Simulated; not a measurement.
# InGa3N4: the cost of one run

Program: an electronic-structure code. Level of theory: DFT PBEsol, scalar-relativistic, plane waves, PAW. These are calculated values, not measurements.

1 further run of the same task is left out (set aside as unsound or not needed).

**1. Starting point**

It takes space group P3m1 (No. 156, trigonal). The conventional cell has a = 3.264 Å, b = 3.264 Å, c = 10.713 Å, α = 90.00°, β = 90.00°, γ = 120.00°. In (site symmetry 3m) has 4 N at 2.08 to 2.17 Å in its first shell of neighbours. Around Ga (site symmetry 3m) lie 4 N at 1.92 to 1.98 Å. Ga (site symmetry 3m) has 4 N at 1.95 to 1.98 Å in its first shell of neighbours. Around N (site symmetry 3m) lie 1 Ga at 1.92 Å and 3 In at 2.08 Å. N (site symmetry 3m) is surrounded by 4 Ga at 1.95 to 1.98 Å. N (site symmetry 3m) has 3 Ga at 1.98 Å and 1 In at 2.17 Å in its first shell of neighbours.

Coordinates:

```cif
data_structure
_symmetry_space_group_name_H-M 'P 1'
_symmetry_Int_Tables_number 1
_cell_length_a 3.2640
_cell_length_b 3.2640
_cell_length_c 10.7134
_cell_angle_alpha 90.000
_cell_angle_beta 90.000
_cell_angle_gamma 120.000
_cell_volume 98.85
loop_
_atom_site_label
_atom_site_type_symbol
_atom_site_fract_x
_atom_site_fract_y
_atom_site_fract_z
_atom_site_occupancy
In1 In 0.00000 0.00000 0.99786 1
Ga1 Ga 0.66667 0.33333 0.25936 1
Ga2 Ga 0.66667 0.33333 0.73802 1
Ga3 Ga 0.00000 0.00000 0.49855 1
N1 N 0.66667 0.33333 0.07984 1
N2 N 0.66667 0.33333 0.55610 1
N3 N 0.00000 0.00000 0.31671 1
N4 N 0.00000 0.00000 0.79536 1
```

It goes back to an entry of the Materials Project, which need not be the stable form.

It is the result of an earlier relaxation at this level (volume 12.36 Å³/atom; gap on the mesh: 0.68 eV).

**2. Relaxing to 0.001 eV/Å**

Response functions are second derivatives at a minimum, so forces and stress are first brought close to zero on the mesh and occupations that the response runs use.

input.yaml reads:

```yaml
crystal:
  lattice:
    - [3.2639862974, 0.0, 0.0]
    - [-1.6319931487, 2.8266950511, 0.0]
    - [0.0, 0.0, 10.7134442887]
  atoms:
    - { symbol: In, position: [0.0, 0.0, 0.9978595314] }
    - { symbol: Ga, position: [0.6666666667, 0.3333333333, 0.2593647529] }
    - { symbol: Ga, position: [0.6666666667, 0.3333333333, 0.7380161631] }
    - { symbol: Ga, position: [0.0, 0.0, 0.4985515033] }
    - { symbol: "N", position: [0.6666666667, 0.3333333333, 0.0798371277] }
    - { symbol: "N", position: [0.6666666667, 0.3333333333, 0.5561001562] }
    - { symbol: "N", position: [0.0, 0.0, 0.3167078637] }
    - { symbol: "N", position: [0.0, 0.0, 0.7953639018] }
basis:
  ecutwfc: 420
kpoints:
  mp_grid: { grid: [12, 12, 4] }
hamiltonian:
  xc: pbesol
scf:
  occupations: { method: fixed }
output:
  forces: true
  stress: true
  eigenvalues: true
relax:
  adjacent_minimum: "off"
  f_tol: 0.001
  max_steps: 60
  cell: { stress_tol: 0.01 }
```

The run is started by

```bash
$ dft run input.yaml --threads 4 --pin off --max-ram 12288MiB --backend cpu --events-out ev --progress --plain --runs-dir out
```

**Question.** How long does this run take on 4 threads of Intel Xeon at 2.50GHz (Skylake/Cascade Lake), shared host, and how much memory does it need?

About 38 s, with a peak of 0.6 GiB.
